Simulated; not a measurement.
# Al2Si2H6: a spread of methods and bases

How do the results and run time of Al2Si2H6 respond when the settings are drawn wide?

Method: the settings change from run to run; program: unnamed code, Gaussian basis.

## Step 1: The molecule

The geometry comes from an earlier relaxation with PBE0-D4 in a triple-zeta def2 set; it is a stationary point, not always the lowest conformer.

SMILES `[SiH3][Al]1[AlH][SiH2]1`, 10 atoms, charge 0, spin multiplicity 1.

Atoms are counted from 1 here; the program's logs count them from 0.

Bond lengths: Si1–Al2 2.460 Å, Si1–H5 1.491 Å, Si1–H6 1.491 Å, Si1–H7 1.490 Å, Al2–Al3 2.479 Å, Al2–Si4 2.439 Å, Al3–Si4 2.343 Å, Al3–H8 1.585 Å, Si4–H9 1.581 Å, Si4–H10 1.499 Å. Angles: Al2–Si1–H5 110.3°, Al2–Si1–H6 111.0°, Al2–Si1–H7 111.8°, H5–Si1–H6 107.6°, H5–Si1–H7 108.0°, H6–Si1–H7 108.1°, Si1–Al2–Al3 164.4°, Si1–Al2–Si4 136.1°, Al3–Al2–Si4 56.9°, Al2–Al3–Si4 60.7°, Al2–Al3–H8 149.8°, Si4–Al3–H8 135.8°, Al2–Si4–Al3 62.4°, Al2–Si4–H9 50.3°, Al2–Si4–H10 139.6°, Al3–Si4–H9 92.7°, Al3–Si4–H10 157.2°, H9–Si4–H10 100.3°.

## Step 2: B97/STO-3G

Set apart from the defaults: unrestricted orbitals, high accuracy.

Input file in.yaml:

```yaml
crystal:
  periodic: [false, false, false]
  atoms:
    - {symbol: Si, position_ang: [-1.426522, 1.264608, -1.412124]}
    - {symbol: Al, position_ang: [-0.140146, -0.429826, -0.177045]}
    - {symbol: Al, position_ang: [0.541990, -2.376000, 1.198868]}
    - {symbol: Si, position_ang: [1.875476, -0.449268, 1.195483]}
    - {symbol: H, position_ang: [-1.958551, 0.687172, -2.679246]}
    - {symbol: H, position_ang: [-2.589660, 1.742297, -0.611543]}
    - {symbol: H, position_ang: [-0.589818, 2.446672, -1.761473]}
    - {symbol: H, position_ang: [0.798272, -3.933744, 1.336526]}
    - {symbol: H, position_ang: [0.619901, 0.509798, 1.257187]}
    - {symbol: H, position_ang: [2.952157, 0.487091, 1.656368]}
basis:
  gaussian: {orbitals: STO-3G}
magnetization: {spin_polarized: true, initial_magnetization: 0}
hamiltonian: {xc: {name: B97}}
accuracy: high
output: {forces: true}
```

Started as:

```console
$ dft run in.yaml --threads 2 --pin off --events-out ev --progress --plain --max-ram 4352MiB
```

The program printed, cut to the lines that bear on the results:

```text
Functional definition: B97
  name "B97"
  cite "Becke, J. Chem. Phys. 107, 8554 (1997) doi:10.1063/1.475007"
[...]
      + integral(e_c_pw_opposite_spin*poly(b97_u_opposite, cos0, cos1, cos2))
819 factors; integrals over basis functions are off by at most 1.1e-8 eV
[...]
mean field -28697.94931298 eV, -1054.6301850832 hartree, gradient 2.4e-8 eV, S^2 0.000000; 0 other end points of the search recorded, 0 dependent functions left out
[...]
reference -28697.94931490 eV, -1054.6301851540 hartree; 30, 30 occupied and 12, 12 virtual orbitals, 819 factors
Total energy: -28697.94931490 eV, -1054.6301851540 hartree
Atom 0 at    -1.426522     1.264608    -1.412124 Å, force     0.545886    -0.831273     0.648004 eV/Å
Atom 1 at    -0.140146    -0.429826    -0.177045 Å, force     0.998978    -0.650855     0.412967 eV/Å
Atom 2 at     0.541990    -2.376000     1.198868 Å, force    -0.054714     1.800459    -0.306168 eV/Å
Atom 3 at     1.875476    -0.449268     1.195483 Å, force    -1.280022    -0.595861    -1.238703 eV/Å
Atom 4 at    -1.958551     0.687172    -2.679246 Å, force     0.255617     0.564366     0.764932 eV/Å
Atom 5 at    -2.589660     1.742297    -0.611543 Å, force     0.670458    -0.149418    -0.683686 eV/Å
Atom 6 at    -0.589818     2.446672    -1.761473 Å, force    -0.700286    -0.654283     0.119186 eV/Å
Atom 7 at     0.798272    -3.933744     1.336526 Å, force    -0.033552     1.214004    -0.310294 eV/Å
Atom 8 at     0.619901     0.509798     1.257187 Å, force     0.206349    -0.352968     0.615049 eV/Å
Atom 9 at     2.952157     0.487091     1.656368 Å, force    -0.608714    -0.344170    -0.021288 eV/Å
Dipole moment:    -0.150890    -0.371713     0.067238 e Å
```

It took 13 s on 2 threads of AMD EPYC 9R14, shared host; peak memory 0.84 GiB.

Largest force 1.878 eV/Å, dipole 1.95 D, ⟨S²⟩ 0.000.

## Step 3: SPW92/aug-pcseg-2

This run has finite nuclei, high accuracy.

in.yaml, as its differences from that of step 2:

```diff
@@ -14,5 +14,4 @@
 basis:
-  gaussian: {orbitals: STO-3G}
-magnetization: {spin_polarized: true, initial_magnetization: 0}
-hamiltonian: {xc: {name: B97}}
+  gaussian: {orbitals: aug-pcseg-2, nuclear_model: gaussian}
+hamiltonian: {xc: {name: SPW92}}
 accuracy: high
```

Launched as before.

The program printed, cut to the lines that bear on the results:

```text
Functional definition: SPW92
  name "SPW92"
  cite "Dirac, Proc. Camb. Phil. Soc. 26, 376 (1930) doi:10.1017/S0305004100016108"
  cite "Slater, Phys. Rev. 81, 385 (1951) doi:10.1103/PhysRev.81.385"
  cite "Perdew & Wang, Phys. Rev. B 45, 13244 (1992) doi:10.1103/PhysRevB.45.13244"
[...]
5210 factors; integrals over basis functions are off by at most 3.5e-9 eV
[...]
mean field -28925.50450096 eV, -1062.9926839990 hartree, gradient 5.3e-8 eV, S^2 0.000000; 0 other end points of the search recorded, 0 dependent functions left out
[...]
reference -28925.50451114 eV, -1062.9926843732 hartree; 30, 30 occupied and 308, 308 virtual orbitals, 5210 factors
Total energy: -28925.50451114 eV, -1062.9926843732 hartree
Atom 0 at    -1.426522     1.264608    -1.412124 Å, force     0.154287    -0.170932     0.164291 eV/Å
Atom 1 at    -0.140146    -0.429826    -0.177045 Å, force    -0.020285     0.016277    -0.001786 eV/Å
Atom 2 at     0.541990    -2.376000     1.198868 Å, force    -0.028802     0.238149    -0.027974 eV/Å
Atom 3 at     1.875476    -0.449268     1.195483 Å, force    -0.150594    -0.280141    -0.080213 eV/Å
Atom 4 at    -1.958551     0.687172    -2.679246 Å, force    -0.043920    -0.064316    -0.111903 eV/Å
Atom 5 at    -2.589660     1.742297    -0.611543 Å, force    -0.113682     0.043530     0.073467 eV/Å
Atom 6 at    -0.589818     2.446672    -1.761473 Å, force     0.079512     0.115405    -0.036705 eV/Å
Atom 7 at     0.798272    -3.933744     1.336526 Å, force     0.040024    -0.089546    -0.007059 eV/Å
Atom 8 at     0.619901     0.509798     1.257187 Å, force    -0.042041     0.041164    -0.042570 eV/Å
Atom 9 at     2.952157     0.487091     1.656368 Å, force     0.125501     0.150408     0.070451 eV/Å
Dipole moment:    -0.030691    -0.039726     0.002958 e Å
```

Run time: 43 s. Hardware: 2 threads of AMD EPYC 9R14, shared host; peak memory 3.4 GiB.

Largest force 0.328 eV/Å, dipole 0.24 D.

## Step 4: SPW92/def2-SVP

This run has charge -1, multiplicity 2.

in.yaml, as its differences from that of step 3:

```diff
@@ -14,5 +14,5 @@
 basis:
-  gaussian: {orbitals: aug-pcseg-2, nuclear_model: gaussian}
+  gaussian: {orbitals: def2-SVP}
+total_charge: -1
+magnetization: {spin_polarized: true, initial_magnetization: 1}
 hamiltonian: {xc: {name: SPW92}}
-accuracy: high
-output: {forces: true}
```

The command is unchanged.

The program printed:

```text
Functional definition: SPW92
  name "SPW92"
  cite "Dirac, Proc. Camb. Phil. Soc. 26, 376 (1930) doi:10.1017/S0305004100016108"
  cite "Slater, Phys. Rev. 81, 385 (1951) doi:10.1103/PhysRev.81.385"
  cite "Perdew & Wang, Phys. Rev. B 45, 13244 (1992) doi:10.1103/PhysRevB.45.13244"
  exchange = slater_x
  correlation = pw_c
1126 factors; their error is unknown
mean field evaluation 1: about -28912.8272 eV, gradient 1.4e1 eV
mean field evaluation 2: about -28904.6636 eV, gradient 3.0e1 eV
mean field evaluation 4: about -28914.1886 eV, gradient 6.8e0 eV
mean field evaluation 8: about -28914.8169 eV, gradient 1.6e-1 eV
mean field evaluation 16: about -28914.7262 eV, gradient 1.3e-3 eV
mean field evaluation 32: about -28911.0494 eV, gradient 7.3e0 eV
mean field -28914.72622440 eV, -1062.5965896412 hartree, gradient 7.2e-6 eV, S^2 0.752156; 6 other end points of the search recorded, 0 dependent functions left out
reference -28914.72626780 eV, -1062.5965912363 hartree; 31, 30 occupied and 71, 72 virtual orbitals, 1126 factors
Total energy: -28914.72626780 eV, -1062.5965912363 hartree
```

It took 2.7 s on 2 threads of AMD EPYC 9R14, shared host.

⟨S²⟩ 0.752.

## Step 5: r2SCAN/aug-cc-pVDZ

This run has charge -1, multiplicity 2, density fitting with cc-pVTZ-jkfit, a grid of angular degree 11, D3(BJ) with three-body dispersion.

in.yaml, as its differences from that of step 4:

```diff
@@ -14,5 +14,6 @@
 basis:
-  gaussian: {orbitals: def2-SVP}
+  gaussian: {orbitals: aug-cc-pVDZ, fitting: {mean_field: cc-pVTZ-jkfit}, final_grid: {core_spheres: 5, valence_spheres: 4, degree: 11}}
 total_charge: -1
 magnetization: {spin_polarized: true, initial_magnetization: 1}
-hamiltonian: {xc: {name: SPW92}}
+hamiltonian: {xc: {name: r2SCAN}, dispersion: d3bjatm}
+output: {forces: true}
```

The command is unchanged.

The program printed, cut to the lines that bear on the results:

```text
Functional definition: r2SCAN
  name "r2SCAN"
  cite "Furness, Kaplan, Ning, Perdew & Sun, J. Phys. Chem. Lett. 11, 8208 (2020) doi:10.1021/acs.jpclett.0c02405"
  cite "Furness, Kaplan, Ning, Perdew & Sun, J. Phys. Chem. Lett. 11, 9248 (2020) doi:10.1021/acs.jpclett.0c03077"
  parent r2scan
[...]
664 factors; integrals over basis functions are off by at most 2.3e-1 eV
[...]
mean field -29042.83416163 eV, -1067.3044694998 hartree, gradient 6.0e-6 eV, S^2 0.773793; 8 other end points of the search recorded, 0 dependent functions left out
[...]
reference -29042.83428231 eV, -1067.3044739348 hartree; 31, 30 occupied and 131, 132 virtual orbitals, 664 factors
Total energy: -29042.90248743 eV, -1067.3069804268 hartree
Atom 0 at    -1.426522     1.264608    -1.412124 Å, force     0.386458    -0.458958     0.351805 eV/Å
Atom 1 at    -0.140146    -0.429826    -0.177045 Å, force    -0.163839    -0.674672    -0.530138 eV/Å
Atom 2 at     0.541990    -2.376000     1.198868 Å, force    -1.007834    -0.175437     0.184956 eV/Å
Atom 3 at     1.875476    -0.449268     1.195483 Å, force     0.574891     0.539148     0.008847 eV/Å
Atom 4 at    -1.958551     0.687172    -2.679246 Å, force    -0.186492     0.021572    -0.272219 eV/Å
Atom 5 at    -2.589660     1.742297    -0.611543 Å, force    -0.354455     0.243183     0.035438 eV/Å
Atom 6 at    -0.589818     2.446672    -1.761473 Å, force     0.058052     0.351196    -0.138798 eV/Å
Atom 7 at     0.798272    -3.933744     1.336526 Å, force     0.226168    -0.330153    -0.158039 eV/Å
Atom 8 at     0.619901     0.509798     1.257187 Å, force     0.189069     0.222080     0.445554 eV/Å
Atom 9 at     2.952157     0.487091     1.656368 Å, force     0.277982     0.262042     0.072594 eV/Å
Dipole moment:    -0.153048     0.616144    -0.311350 e Å
```

Wall time 22 s (2 threads of AMD EPYC 9R14, shared host); peak memory 0.35 GiB.

Largest force 1.040 eV/Å, ⟨S²⟩ 0.774.

## Step 6: CAM-B3LYP/cc-pVDZ

in.yaml, as its differences from that of step 5:

```diff
@@ -14,6 +14,4 @@
 basis:
-  gaussian: {orbitals: aug-cc-pVDZ, fitting: {mean_field: cc-pVTZ-jkfit}, final_grid: {core_spheres: 5, valence_spheres: 4, degree: 11}}
-total_charge: -1
-magnetization: {spin_polarized: true, initial_magnetization: 1}
-hamiltonian: {xc: {name: r2SCAN}, dispersion: d3bjatm}
+  gaussian: {orbitals: cc-pVDZ}
+hamiltonian: {xc: {name: CAM-B3LYP}}
 output: {forces: true}
```

Launched as before.

The program printed, cut to the lines that bear on the results:

```text
Functional definition: CAM-B3LYP
  name "CAM-B3LYP"
  cite "Yanai, Tew & Handy, Chem. Phys. Lett. 393, 51 (2004) doi:10.1016/j.cplett.2004.06.011"
  cite "Iikura, Tsuneda, Yanai & Hirao, J. Chem. Phys. 115, 3540 (2001) doi:10.1063/1.1383587"
  cite "Becke, Phys. Rev. A 38, 3098 (1988) doi:10.1103/PhysRevA.38.3098"
  cite "Lee, Yang & Parr, Phys. Rev. B 37, 785 (1988) doi:10.1103/PhysRevB.37.785"
  cite "Vosko, Wilk & Nusair, Can. J. Phys. 58, 1200 (1980) doi:10.1139/p80-159"
[...]
  # Exact exchange under (alpha + beta erf(omega r))/r, Becke's under what is left of 1/r.
[...]
986 factors; integrals over basis functions are off by at most 1.3e-3 eV
401 factors; integrals over basis functions are off by at most 1.5e-5 eV
[...]
mean field -29044.82374233 eV, -1067.3775852421 hartree, gradient 1.6e-5 eV, S^2 0.000000; 0 other end points of the search recorded, 0 dependent functions left out
[...]
Atom 0 at    -1.426522     1.264608    -1.412124 Å, force     0.061994    -0.088235     0.039539 eV/Å
Atom 1 at    -0.140146    -0.429826    -0.177045 Å, force    -0.144150    -0.031087    -0.102062 eV/Å
Atom 2 at     0.541990    -2.376000     1.198868 Å, force    -0.048599    -0.056230    -0.011299 eV/Å
Atom 3 at     1.875476    -0.449268     1.195483 Å, force     0.146571     0.024973     0.055161 eV/Å
Atom 4 at    -1.958551     0.687172    -2.679246 Å, force    -0.045106    -0.037443    -0.100984 eV/Å
Atom 5 at    -2.589660     1.742297    -0.611543 Å, force    -0.088402     0.035767     0.059937 eV/Å
Atom 6 at    -0.589818     2.446672    -1.761473 Å, force     0.061342     0.090963    -0.026743 eV/Å
Atom 7 at     0.798272    -3.933744     1.336526 Å, force     0.002487     0.007542     0.002414 eV/Å
Atom 8 at     0.619901     0.509798     1.257187 Å, force    -0.017129     0.028829     0.061061 eV/Å
Atom 9 at     2.952157     0.487091     1.656368 Å, force     0.070992     0.024922     0.022976 eV/Å
Dipole moment:    -0.038900    -0.053378     0.012038 e Å
```

It took 2.7 s on 2 threads of AMD EPYC 9R14, shared host; peak memory 0.27 GiB.

Largest force 0.179 eV/Å, dipole 0.32 D.

[end of part 1 of 2]
